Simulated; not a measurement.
# Ionisation of As⁺: one atom, several choices of exchange strength α

Aim: the ionisation energy of As⁺ ([Ar] 3d10 4s2 4p2) to As²⁺ ([Ar] 3d10 4s2 4p1) for each choice of exchange strength α, and which comes nearest the tabulated value.

The numbers are computed with a radial shooting solver on a logarithmic mesh, Libxc functionals (scalar-relativistic Kohn-Sham, spin-polarised, spherical densities, finite nucleus; open shells are filled with parallel spins first), except any that are marked as measured or tabulated.

## Step 1: The atom as given

```
element       : arsenic (Z = 33)
charge        : +1
electrons     : 32
configuration : [Ar] 3d10 4s2 4p2
ion           : As²⁺, [Ar] 3d10 4s2 4p1
choices       : α = 0.667; α = 0.8; α = 0.839; α = 0.884; α = 0.906; α = 0.943; α = 0.977
```

The outer shells:

As⁺
```
[Ar] core
3d [↑↓][↑↓][↑↓][↑↓][↑↓]
4s [↑↓]
4p [↑ ][↑ ][  ]
```

As²⁺
```
[Ar] core
3d [↑↓][↑↓][↑↓][↑↓][↑↓]
4s [↑↓]
4p [↑ ][  ][  ]
```

## Step 2: α = 0.667: As⁺

Input:

```text
Z 33
configuration [Ar] 3d10 4s2 4p2
relativity scalar-relativistic
functional xalpha 0.667
spin polarised
nucleus finite rms 4.0968 fm
c 137.035999084
```

## Step 3: α = 0.667: As²⁺

Input: that of step 2 with these lines changed.

```diff
@@ -1,3 +1,3 @@
 Z 33
-configuration [Ar] 3d10 4s2 4p2
+configuration [Ar] 3d10 4s2 4p1
 relativity scalar-relativistic
```

## Step 4: α = 0.8: As⁺

Input:

```text
Z 33
configuration [Ar] 3d10 4s2 4p2
relativity scalar-relativistic
functional xalpha 0.8
spin polarised
nucleus finite rms 4.0968 fm
c 137.035999084
```

## Step 5: α = 0.8: As²⁺

Input: that of step 4 with these lines changed.

```diff
@@ -1,3 +1,3 @@
 Z 33
-configuration [Ar] 3d10 4s2 4p2
+configuration [Ar] 3d10 4s2 4p1
 relativity scalar-relativistic
```

## Step 6: α = 0.839: As⁺

Input:

```text
Z 33
configuration [Ar] 3d10 4s2 4p2
relativity scalar-relativistic
functional xalpha 0.839
spin polarised
nucleus finite rms 4.0968 fm
c 137.035999084
```

## Step 7: α = 0.839: As²⁺

Input: that of step 6 with these lines changed.

```diff
@@ -1,3 +1,3 @@
 Z 33
-configuration [Ar] 3d10 4s2 4p2
+configuration [Ar] 3d10 4s2 4p1
 relativity scalar-relativistic
```

## Step 8: α = 0.884: As⁺

Input:

```text
Z 33
configuration [Ar] 3d10 4s2 4p2
relativity scalar-relativistic
functional xalpha 0.884
spin polarised
nucleus finite rms 4.0968 fm
c 137.035999084
```

## Step 9: α = 0.884: As²⁺

Input: that of step 8 with these lines changed.

```diff
@@ -1,3 +1,3 @@
 Z 33
-configuration [Ar] 3d10 4s2 4p2
+configuration [Ar] 3d10 4s2 4p1
 relativity scalar-relativistic
```

## Step 10: α = 0.906: As⁺

Input:

```text
Z 33
configuration [Ar] 3d10 4s2 4p2
relativity scalar-relativistic
functional xalpha 0.906
spin polarised
nucleus finite rms 4.0968 fm
c 137.035999084
```

## Step 11: α = 0.906: As²⁺

Input: that of step 10 with these lines changed.

```diff
@@ -1,3 +1,3 @@
 Z 33
-configuration [Ar] 3d10 4s2 4p2
+configuration [Ar] 3d10 4s2 4p1
 relativity scalar-relativistic
```

## Step 12: α = 0.943: As⁺

Input:

```text
Z 33
configuration [Ar] 3d10 4s2 4p2
relativity scalar-relativistic
functional xalpha 0.943
spin polarised
nucleus finite rms 4.0968 fm
c 137.035999084
```

## Step 13: α = 0.943: As²⁺

Input: that of step 12 with these lines changed.

```diff
@@ -1,3 +1,3 @@
 Z 33
-configuration [Ar] 3d10 4s2 4p2
+configuration [Ar] 3d10 4s2 4p1
 relativity scalar-relativistic
```

## Step 14: α = 0.977: As⁺

Input:

```text
Z 33
configuration [Ar] 3d10 4s2 4p2
relativity scalar-relativistic
functional xalpha 0.977
spin polarised
nucleus finite rms 4.0968 fm
c 137.035999084
```

## Step 15: α = 0.977: As²⁺

Input: that of step 14 with these lines changed.

```diff
@@ -1,3 +1,3 @@
 Z 33
-configuration [Ar] 3d10 4s2 4p2
+configuration [Ar] 3d10 4s2 4p1
 relativity scalar-relativistic
```

Before running it: what results should come out? Wanted: for each run, exchange strength α; E(As⁺); Δ-SCF; −ε(HOMO); <r> HOMO; error.

**Answer**, as computed:

```tsv
exchange strength α	E(As⁺) (hartree)	Δ-SCF (eV)	−ε(HOMO) (eV)	<r> HOMO (bohr)	error (eV)
α = 0.667	-2254.56273	17.709	13.245	2.320	-0.88
α = 0.8	-2270.05617	19.351	14.820	2.243	+0.76
α = 0.839	-2274.61907	19.846	15.296	2.222	+1.26
α = 0.884	-2279.89507	20.424	15.855	2.198	+1.83
α = 0.906	-2282.47877	20.710	16.131	2.187	+2.12
α = 0.943	-2286.83049	21.194	16.601	2.168	+2.60
α = 0.977	-2290.83645	21.644	17.037	2.151	+3.05
```

What this shows: The NIST Atomic Spectra Database lists 18.589 eV (measured). The smallest miss is that of α = 0.8 (+0.76 eV), the largest that of α = 0.977 (+3.05 eV). The ionisation energies span 3.94 eV, the total energies of As⁺ 987 eV: most of the change in the total cancels in the difference. α = 2/3 is LDA exchange; there is no correlation term. The tabulated value is met near α = 0.74. Open shells are spherical and high-spin; term and fine-structure splittings are not resolved.

**Sources of the measured values.**

From NIST Atomic Spectra Database: ionisation energy of As⁺ 18.5892 eV.

Timing: 14 timed runs behind this took 0.15 to 0.17 s of wall time each (median 0.16 s), on one thread (processor not recorded).
